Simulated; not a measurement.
# Ru (P6_3/mmc): the volume at zero pressure

Aim: the volume at which the pressure of Ru (P6_3/mmc) vanishes.

Computed with an electronic-structure code (DFT PBE, scalar-relativistic, plane waves, PAW, unless a step's input says otherwise).

**The experiment to reproduce.**

“A solution for 4-propylguaiacol hydrodeoxygenation without ring saturation”, 2024, pmc:11283461 quotes, for a bulk crystal of Ru: lattice constant a 2.706 Å.

How close the calculation comes is told below.

## (1) The system as given

It takes space group P6_3/mmc (No. 194, hexagonal). Conventional cell: a = 2.706 Å, b = 2.706 Å, c = 4.282 Å, α = 90.00°, β = 90.00°, γ = 120.00°. Ru (site symmetry -6m2) has 12 Ru at 2.65 to 2.71 Å as nearest neighbours.

As a file:

```xyz
2
Lattice="2.7058 0.0000 0.0000 -1.3529 2.3433 0.0000 0.0000 0.0000 4.2819" Properties=species:S:1:pos:R:3 pbc="T T T"
Ru    0.0000    1.5622    1.0705
Ru    1.3529    0.7811    3.2114
```

## (2) First run, at the start cell

File input.yaml:

```yaml
crystal:
  lattice:
    - [2.7058, 0.0, 0.0]
    - [-1.3529, 2.3432915376, 0.0]
    - [0.0, 0.0, 4.2819]
  atoms:
    - { symbol: Ru, position: [0.3333333333, 0.6666666667, 0.25] }
    - { symbol: Ru, position: [0.6666666667, 0.3333333333, 0.75] }
basis:
  ecutwfc: 420
  ecutrho_ratio: 4
kpoints:
  mp_grid: { grid: [18, 18, 10] }
hamiltonian:
  xc: pbe
  pseudopotentials: { kind: paw, frozen_core: stored }
scf:
  occupations: { method: gaussian, width: 0.05 }
output:
  forces: true
  stress: true
  eigenvalues: true
relax:
  f_tol: 0.01
  max_steps: 60
  cell: { stress_tol: 0.04 }
```

Started as:

```
$ dft run input.yaml --threads 1 --pin off --max-ram 2560MiB --backend cpu --events-out ev --progress --plain --runs-dir out
```

The program printed:

```text
Warning: RAYON_NUM_THREADS=1 ignored (pool sized by the plan → 1); use --threads N
Engine: dft, aarch64-unknown-linux-gnu
Pseudopotentials: kind: paw
Pseudopotential: Ru, paw, valence charge 16, recommended cutoff 420 eV (normal), Ru.paw
Functional definition: PBE
  parameter kappa = 0.804
  parameter beta = 0.06672455060314922
  exchange = pbe_x(kappa = kappa, mu = beta*pi^2/3)
  correlation = pbe_c(beta = beta)
Crystal: 2 atoms, lattice volume = 27.149 Å³
Basis set: ecut = 420 eV, 537 PW (Γ), exchange–correlation on 40×40×60 points (8 copies of the dense FFT grid, shifted against one another)
Bands: 20, of which v1, the nominal top of the filled ones, is band 16 counted from 1 (15 counted from 0)
Symmetry: 24 space group operations
Space group: P63/mmc (ITA 194), of the structure as read, at distance tolerance 3.0e-5 Å
k-points: 222 of 3240
Non-local potential: Ru, projectors of the file, l = 0: 3, l = 1: 2, l = 2: 2, l = 3: 1
PAW form: soft (Blöchl's): semilocal exchange-correlation on the pseudo side does not see the compensation charge
PAW one-centre angular grid: Ru, 590 points (default); XC on 64 Gauss nodes
Initial density: superposition of atomic densities (neutral atoms: chi_scale 0, normalization atom), corrected by the library's trained network
Initial wavefunctions: pseudopotential atomic-orbital guess
Functional: x = pbe(κ = 0.804, μ = 0.2195149727645171), c = pbe(β = 0.06672455060314922)
SCF iter   1: F=—  HF=-11757.367874 eV  |F-HF|=—  |Δ(HF+E_count)|=         —  Δρ=6.60e-3  dr2=2.31e-3  ethr=1.77e-3  ⟨swp⟩=5.0  Hψ=17465  notcnv=0
preconditioner: auto → none  [metal: Δε(μ)=0.005 eV  Ē_g=5.835 eV  σ=0.050 eV  W_gap=0.05  n_scr=8 (ndim 8)  ℏωp=28.5 eV  f_vac=0.000  D(μ)=2.02/eV (n_scr^D=22)  sad-step TF]
SCF iter   2: F=—  HF=-11757.370428 eV  |F-HF|=—  |Δ(HF+E_count)|=   2.55e-3  Δρ=3.89e-3  dr2=8.41e-4  ethr=7.21e-6  ⟨swp⟩=2.0  Hψ=9727  notcnv=0
SCF iter   3: F=—  HF=-11757.371519 eV  |F-HF|=—  |Δ(HF+E_count)|=   1.09e-3  Δρ=2.70e-4  dr2=3.34e-6  ethr=2.63e-6  ⟨swp⟩=2.1  Hψ=5993  notcnv=0
SCF iter   4: F=—  HF=-11757.371486 eV  |F-HF|=—  |Δ(HF+E_count)|=   3.31e-5  Δρ=1.07e-4  dr2=6.11e-7  ethr=1.04e-8  ⟨swp⟩=2.0  Hψ=7941  notcnv=0
SCF iter   5: F=—  HF=-11757.371487 eV  |F-HF|=—  |Δ(HF+E_count)|=   8.07e-7  Δρ=2.89e-5  dr2=1.62e-7  ethr=1.91e-9  ⟨swp⟩=2.0  Hψ=7939  notcnv=0
SCF iter   6: F=-11757.371487 eV  HF=-11757.371487 eV  |F-HF|=3.82e-10  |Δ(HF+E_count)|=   5.33e-8  Δρ=3.02e-6  dr2=1.49e-9  ethr=3.13e-10  ⟨swp⟩=4.8  Hψ=14999  notcnv=0
the search or the solves at the SCF's close seem to have found levels that the self-consistency loop had missed (the run counts 1). By its estimate they hold under 1e-12 electrons; where the run keeps them, the occupations were computed again with them
SCF 1 converged in 6 iterations: F = -11757.371487 eV  dr2 = 1.49e-9
relax step   1: F+E_penalty+E_count = -11757.37148693 eV  Δ(F+E_penalty+E_count) = +0.000e0 eV  max|allowed force component| = 4.626e-17 eV/Å  Δτ_max = 0.0000 Å  P = +4.439 GPa  Ω = 27.149 Å³  (6 SCF iters, dr2 threshold 1.00e-7 eV, accepted)
Crystal: 2 atoms, lattice volume = 27.930 Å³
Initial density: handed on by an earlier stage of this run
Initial wavefunctions: those handed on with the density
iter 1 solved again at ethr=3.10e-6 eV; its pass at ethr=3.10e-3 eV (dr2=9.91e-4 eV) is discarded
SCF iter   1: F=—  HF=-11757.370960 eV  |F-HF|=—  |Δ(HF+E_count)|=         —  Δρ=2.23e-3  dr2=1.12e-3  ethr=3.10e-6  ⟨swp⟩=2.0  Hψ=23263  notcnv=0
preconditioner: auto → none  [metal: Δε(μ)=0.007 eV  Ē_g=5.618 eV  σ=0.050 eV  W_gap=0.08  n_scr=8 (ndim 8)  ℏωp=28.1 eV  f_vac=0.000  D(μ)=2.20/eV (n_scr^D=22)]
SCF iter   2: F=—  HF=-11757.370754 eV  |F-HF|=—  |Δ(HF+E_count)|=   2.07e-4  Δρ=9.32e-4  dr2=9.07e-5  ethr=3.10e-6  ⟨swp⟩=2.0  Hψ=6123  notcnv=0
SCF iter   3: F=—  HF=-11757.370733 eV  |F-HF|=—  |Δ(HF+E_count)|=   2.05e-5  Δρ=2.85e-4  dr2=9.71e-6  ethr=2.83e-7  ⟨swp⟩=1.0  Hψ=4440  notcnv=0
iter 4 did not close the SCF: its close was put off for the readings that it lacked (scf_convergence_deferred on its scf_iter line)
SCF iter   4: F=-11757.370736 eV  HF=-11757.370736 eV  |F-HF|=1.56e-8  |Δ(HF+E_count)|=   2.45e-6  Δρ=2.14e-5  dr2=2.41e-8  ethr=3.03e-8  ⟨swp⟩=2.3  Hψ=7789  notcnv=0
iter 5 did not close the SCF: its close was put off for the readings that it lacked (scf_convergence_deferred on its scf_iter line)
SCF iter   5: F=-11757.370736 eV  HF=-11757.370736 eV  |F-HF|=8.08e-10  |Δ(HF+E_count)|=   1.56e-8  Δρ=3.15e-6  dr2=1.13e-9  ethr=7.54e-11  ⟨swp⟩=2.0  Hψ=7152  notcnv=0
SCF iter   6: F=-11757.370736 eV  HF=-11757.370736 eV  |F-HF|=0.00e0  |Δ(HF+E_count)|=  3.46e-10  Δρ=7.86e-7  dr2=2.54e-11  ethr=3.53e-12  ⟨swp⟩=1.0  Hψ=12295  notcnv=0
SCF 2 converged in 6 iterations: F = -11757.370736 eV  dr2 = 2.54e-11
relax step   2: F+E_penalty+E_count = -11757.37073562 eV  Δ(F+E_penalty+E_count) = +7.513e-4 eV  max|allowed force component| = 9.368e-17 eV/Å  Δτ_max = 0.0000 Å  P = -4.349 GPa  Ω = 27.930 Å³  energy of the carried Pulay correction = -3.513e-4 eV  (6 SCF iters, dr2 threshold 2.00e-7 eV, rejected (line search))
Crystal: 2 atoms, lattice volume = 27.538 Å³
iter 1 solved again at ethr=1.01e-6 eV; its pass at ethr=3.10e-3 eV (dr2=3.24e-4 eV) is discarded
SCF iter   1: F=—  HF=-11757.376580 eV  |F-HF|=—  |Δ(HF+E_count)|=         —  Δρ=1.13e-3  dr2=2.86e-4  ethr=1.01e-6  ⟨swp⟩=2.0  Hψ=23199  notcnv=0
preconditioner: auto → none  [metal: Δε(μ)=0.005 eV  Ē_g=5.730 eV  σ=0.050 eV  W_gap=0.05  n_scr=8 (ndim 8)  ℏωp=28.3 eV  f_vac=0.000  D(μ)=2.13/eV (n_scr^D=22)]
SCF iter   2: F=—  HF=-11757.376524 eV  |F-HF|=—  |Δ(HF+E_count)|=   5.60e-5  Δρ=4.66e-4  dr2=2.24e-5  ethr=8.94e-7  ⟨swp⟩=2.0  Hψ=6101  notcnv=0
SCF iter   3: F=—  HF=-11757.376491 eV  |F-HF|=—  |Δ(HF+E_count)|=   3.26e-5  Δρ=1.44e-4  dr2=2.38e-6  ethr=6.99e-8  ⟨swp⟩=1.0  Hψ=4440  notcnv=0
SCF iter   4: F=—  HF=-11757.376492 eV  |F-HF|=—  |Δ(HF+E_count)|=   1.23e-6  Δρ=1.03e-5  dr2=5.44e-9  ethr=7.45e-9  ⟨swp⟩=2.3  Hψ=7904  notcnv=0
SCF iter   5: F=—  HF=-11757.376492 eV  |F-HF|=—  |Δ(HF+E_count)|=   4.09e-9  Δρ=1.25e-6  dr2=2.05e-10  ethr=1.70e-11  ⟨swp⟩=2.0  Hψ=6539  notcnv=0
SCF iter   6: F=-11757.376492 eV  HF=-11757.376492 eV  |F-HF|=1.82e-12  |Δ(HF+E_count)|=  6.73e-11  Δρ=2.70e-7  dr2=3.86e-12  ethr=1.00e-12  ⟨swp⟩=5.8  Hψ=20340  notcnv=0
SCF 3 converged in 6 iterations: F = -11757.376492 eV  dr2 = 3.86e-12
relax step   3: F+E_penalty+E_count = -11757.37649227 eV  Δ(F+E_penalty+E_count) = -5.005e-3 eV  max|allowed force component| = 2.082e-17 eV/Å  Δτ_max = 0.0000 Å  P = -0.120 GPa  Ω = 27.538 Å³  energy of the carried Pulay correction = -1.762e-4 eV  (6 SCF iters, accepted)
Crystal: 2 atoms, lattice volume = 27.528 Å³
iter 1 solved again at ethr=6.70e-10 eV; its pass at ethr=3.10e-3 eV (dr2=2.14e-7 eV) is discarded
SCF iter   1: F=—  HF=-11757.376536 eV  |F-HF|=—  |Δ(HF+E_count)|=         —  Δρ=3.16e-5  dr2=2.20e-7  ethr=6.70e-10  ⟨swp⟩=2.1  Hψ=22340  notcnv=0
preconditioner: auto → none  [metal: Δε(μ)=0.007 eV  Ē_g=5.730 eV  σ=0.050 eV  W_gap=0.08  n_scr=8 (ndim 8)  ℏωp=28.3 eV  f_vac=0.000  D(μ)=2.12/eV (n_scr^D=22)]
iter 2 did not close the SCF: its close was put off for the readings that it lacked (scf_convergence_deferred on its scf_iter line)
SCF iter   2: F=-11757.376501 eV  HF=-11757.376501 eV  |F-HF|=1.45e-9  |Δ(HF+E_count)|=   3.52e-5  Δρ=1.33e-5  dr2=1.83e-8  ethr=6.70e-10  ⟨swp⟩=2.1  Hψ=6313  notcnv=0
iter 3 did not close the SCF: its close was put off for the readings that it lacked (scf_convergence_deferred on its scf_iter line)
SCF iter   3: F=-11757.376501 eV  HF=-11757.376501 eV  |F-HF|=1.06e-10  |Δ(HF+E_count)|=   1.53e-9  Δρ=3.89e-6  dr2=1.90e-9  ethr=5.73e-11  ⟨swp⟩=1.4  Hψ=5062  notcnv=0
iter 4 did not close the SCF: its close was put off for the readings that it lacked (scf_convergence_deferred on its scf_iter line)
SCF iter   4: F=-11757.376501 eV  HF=-11757.376501 eV  |F-HF|=3.64e-12  |Δ(HF+E_count)|=  3.35e-10  Δρ=3.14e-7  dr2=6.61e-12  ethr=5.93e-12  ⟨swp⟩=2.5  Hψ=7441  notcnv=0
iter 5 did not close the SCF: its close was put off for the readings that it lacked (scf_convergence_deferred on its scf_iter line)
SCF iter   5: F=-11757.376501 eV  HF=-11757.376501 eV  |F-HF|=1.82e-12  |Δ(HF+E_count)|=  5.46e-12  Δρ=4.24e-8  dr2=2.98e-13  ethr=1.00e-12  ⟨swp⟩=1.0  Hψ=4443  notcnv=0
SCF iter   6: F=-11757.376501 eV  HF=-11757.376501 eV  |F-HF|=1.82e-12  |Δ(HF+E_count)|=    0.00e0  Δρ=5.43e-9  dr2=3.45e-15  ethr=1.00e-12  ⟨swp⟩=1.1  Hψ=9815  notcnv=0
SCF 4 converged in 6 iterations: F = -11757.376501 eV  dr2 = 3.45e-15
relax step   4: F+E_penalty+E_count = -11757.37650128 eV  Δ(F+E_penalty+E_count) = -9.007e-6 eV  max|allowed force component| = 1.850e-17 eV/Å  Δτ_max = 0.0000 Å  P = -0.003 GPa  Ω = 27.528 Å³  energy of the carried Pulay correction = -1.715e-4 eV  (6 SCF iters, dr2 threshold 4.52e-8 eV, accepted)
Initial wavefunctions: pseudopotential atomic-orbital guess (no wavefunctions were taken with the density)
iter 1 solved again at ethr=1.32e-8 eV; its pass at ethr=3.10e-3 eV (dr2=4.23e-6 eV) is discarded
SCF iter   1: F=—  HF=-11757.376695 eV  |F-HF|=—  |Δ(HF+E_count)|=         —  Δρ=4.02e-5  dr2=7.24e-8  ethr=1.32e-8  ⟨swp⟩=3.0  Hψ=31401  notcnv=0
SCF iter   2: F=—  HF=-11757.376660 eV  |F-HF|=—  |Δ(HF+E_count)|=   3.46e-5  Δρ=1.88e-5  dr2=1.37e-8  ethr=2.26e-10  ⟨swp⟩=2.4  Hψ=7833  notcnv=0
SCF iter   3: F=—  HF=-11757.376660 eV  |F-HF|=—  |Δ(HF+E_count)|=   1.03e-8  Δρ=3.06e-6  dr2=8.25e-10  ethr=4.27e-11  ⟨swp⟩=2.6  Hψ=7887  notcnv=0
SCF iter   4: F=—  HF=-11757.376660 eV  |F-HF|=—  |Δ(HF+E_count)|=  2.18e-10  Δρ=5.51e-7  dr2=2.14e-11  ethr=2.58e-12  ⟨swp⟩=2.5  Hψ=7934  notcnv=0
iter 5 did not close the SCF: its close was put off for the readings that it lacked (scf_convergence_deferred on its scf_iter line)
SCF iter   5: F=-11757.376660 eV  HF=-11757.376660 eV  |F-HF|=0.00e0  |Δ(HF+E_count)|=  2.36e-11  Δρ=5.27e-8  dr2=4.12e-13  ethr=1.00e-12  ⟨swp⟩=1.0  Hψ=4440  notcnv=0
iter 6 did not close the SCF: its close was put off for the readings that it lacked (scf_convergence_deferred on its scf_iter line)
SCF iter   6: F=-11757.376660 eV  HF=-11757.376660 eV  |F-HF|=1.82e-12  |Δ(HF+E_count)|=    0.00e0  Δρ=1.51e-8  dr2=1.50e-14  ethr=1.00e-12  ⟨swp⟩=1.0  Hψ=4440  notcnv=0
iter 7 did not close the SCF: its close was put off for the readings that it lacked (scf_convergence_deferred on its scf_iter line)
SCF iter   7: F=-11757.376660 eV  HF=-11757.376660 eV  |F-HF|=3.64e-12  |Δ(HF+E_count)|=  1.82e-12  Δρ=4.69e-9  dr2=1.35e-15  ethr=1.00e-12  ⟨swp⟩=1.0  Hψ=4440  notcnv=0
iter 8 did not close the SCF: its close was put off for the readings that it lacked (scf_convergence_deferred on its scf_iter line)
SCF iter   8: F=-11757.376660 eV  HF=-11757.376660 eV  |F-HF|=1.82e-12  |Δ(HF+E_count)|=    0.00e0  Δρ=6.37e-10  dr2=5.76e-17  ethr=1.00e-12  ⟨swp⟩=1.0  Hψ=4440  notcnv=0
SCF iter   9: F=-11757.376660 eV  HF=-11757.376660 eV  |F-HF|=0.00e0  |Δ(HF+E_count)|=    0.00e0  Δρ=8.59e-11  dr2=4.02e-19  ethr=1.00e-12  ⟨swp⟩=2.0  Hψ=10583  notcnv=0
SCF 5 converged in 9 iterations: F = -11757.376660 eV  dr2 = 4.02e-19
relax step   5: F+E_penalty+E_count = -11757.37666015 eV  Δ(F+E_penalty+E_count) = -1.589e-4 eV  max|allowed force component| = 2.313e-17 eV/Å  Δτ_max = 0.0000 Å  P = -0.012 GPa  Ω = 27.528 Å³  stress off target by 1.51e-2 GPa  SCF on the basis re-selected at this cell (its energy is not comparable with the rows above)  (9 SCF iters)
basis re-selected at this cell: Δ(F+E_penalty+E_count) = -1.589e-4 eV, ΔP = -0.009 GPa vs the last step (what re-selecting the basis moved, of the pressure what is left beyond the Pulay correction that the steps carried, after the strain that the cell walked since its last selection, with what the two solves' SCF thresholds leave and, on support functions, any second-order correction that the steps lacked; it is no measure of the basis error at this ecutwfc). This SCF's stress stands 1.51e-2 GPa from its target on what of the cell is left free (relax.cell.stress_tol is 4.00e-2 GPa) and its largest allowed force component is 2.31e-17 eV/Å (relax.f_tol is 1.00e-2 eV/Å): within both
SCF converged after 9 iterations
Free energy (F): -11757.376660 eV
Harris-Foulkes:  -11757.376660 eV  (|F-HF|=0.00e0)
Internal energy: -11757.374012 eV  (E = F + TS)
E sigma→0 (E₀):  -11757.375336 eV
Entropy (-TS):   -0.002649 eV (-1.324 meV/atom)
Fermi energy:    23.121066 eV
--- Per-component energies (eV) ---
  E_band       = -117.281769
  E_kinetic    = 1027.734641
  E_local      = -2544.086183  (includes V_loc(G=0)·N_el)
  E_nonlocal   = 685.826591
  E_hartree    = 817.345548
  E_xc         = -381.019269
  E_vxc        = -478.353244  (∫ρ·V_xc dr)
  E_paw        = -6921.306827  (= ΣΔE_a)
  E_vpaw       = -443.094291  (= ΣTr[D̂ρ^β])
  E_aug_tail   = -0.000378  (compensation charges beyond the density's cutoff)
  E_ewald      = -4441.868134
  E_smearing   = -0.002649  (= −TS)
  E_closure    = 0.000000  (closes the sum)
  Σ components = -11757.376660   (vs F -11757.376660, Δ=0.00e0)
--- Forces (eV/Å), atoms counted from 1 ---
  atom   1  Ru     0.00000000    -0.00000000    -0.00000000
  atom   2  Ru    -0.00000000     0.00000000     0.00000000
  max |Σ_I F_I| component: 9.25e-18 eV/Å
--- Stress (GPa, compression-positive) ---
       -0.015058       0.000000      -0.000000
        0.000000      -0.015058       0.000000
       -0.000000       0.000000      -0.005887
  P = ⅓ Tr σ = -0.0120 GPa (-0.120 kbar)
--- Band table (eV; the first three rows and the last of 222) ---
  k-point 0: bands = ["-49.9729", "-49.7780", "-20.4396", "-19.5449", "-19.5449", "-19.3803", "-19.3803", "-19.3398", "15.2272", "17.0361", "20.5883", "20.5883", "20.7731", "21.2582", "21.2582", "21.7596", "21.7596", "24.2928", "24.2928", "24.4220"]
  k-point 1: bands = ["-49.9682", "-49.7829", "-20.4139", "-19.5409", "-19.5409", "-19.3843", "-19.3843", "-19.3681", "15.3383", "17.0725", "20.5193", "20.5193", "20.7177", "21.1923", "21.1923", "21.9153", "21.9153", "24.0443", "24.2996", "24.2996"]
  k-point 2: bands = ["-49.9545", "-49.7969", "-20.3388", "-19.5293", "-19.5293", "-19.4496", "-19.3962", "-19.3962", "15.6590", "17.1699", "20.3986", "20.3986", "20.5701", "21.0205", "21.0205", "22.2875", "22.2875", "23.1289", "24.2907", "24.2907"]
  k-point 221: bands = ["-49.7638", "-49.7638", "-20.2073", "-20.2073", "-19.9537", "-19.9537", "-19.5286", "-19.5286", "18.5244", "18.5244", "19.0969", "19.0969", "20.4630", "20.4630", "21.9745", "21.9745", "24.3336", "24.3336", "31.4490", "31.4490"]
--- Relaxed structure (4 steps of the walk, 3 accepted, 1 SCFs on fresh bases) ---
  F+E_penalty+E_count = -11757.37666015 eV   max|allowed force component| = 2.313e-17 eV/Å   (the final SCF, on the basis selected at the relaxed cell)
  cell:  # Å, volume = 27.5275 Å³
    - [2.719537801621689, 3.69892380248528e-33, 9.2473095062132e-34]
    - [-1.3597689008108444, 2.355188822756468, 3.811837107105763e-19]
    - [1.646299112872543e-33, 6.965375433298677e-19, 4.297803188316841]
  atoms:
    - { symbol: Ru, position: [0.3333333333333333, 0.6666666666666666, 0.25] }
    - { symbol: Ru, position: [0.6666666666666666, 0.3333333333333333, 0.75] }
```

Wall time 32 s (1 thread of Arm Neoverse V1, shared host); peak memory 0.38 GiB.

How the relaxation went:

| step | energy from step 1 (meV/atom) | largest force component (eV/Å) | pressure (GPa) | volume (Å³/atom) |
| --- | --- | --- | --- | --- |
| 1 | 0.0 | 0.000 | 4.44 | 13.575 |
| 2 | 0.4 | 0.000 | -4.35 | 13.965 |
| 3 | -2.5 | 0.000 | -0.12 | 13.769 |
| 4 | -2.5 | 0.000 | 0.00 | 13.764 |
| 5 | -2.6 | 0.000 | -0.01 | 13.764 |

Step 1 is the start. Step 2 was tried and not accepted. Step 5 repeats the geometry before it on a plane-wave basis chosen anew for the final cell, which shifts the energy by -0.1 meV/atom.

This gives: volume 13.764 Å³/atom, pressure -0.01 GPa, a metal on this mesh.

## (3) Results

```
         quantity                                                                       value
           volume                                                              13.764 Å³/atom
         pressure                                                                   -0.01 GPa
conventional cell  a = 2.720 Å, b = 2.720 Å, c = 4.298 Å, α = 90.00°, β = 90.00°, γ = 120.00°
  gap on the mesh                                                                none (metal)
```

The volume went from 13.57 to 13.76 Å³/atom (+1.4 %), where 0.01 GPa is left. Measured lattice constant a of Ru: 2.706 Å (quoted in “A solution for 4-propylguaiacol hydrodeoxygenation without ring saturation”, 2024, pmc:11283461). This calculation gives 2.720 Å (+0.5 %). The calculation has no thermal expansion or zero-point motion.
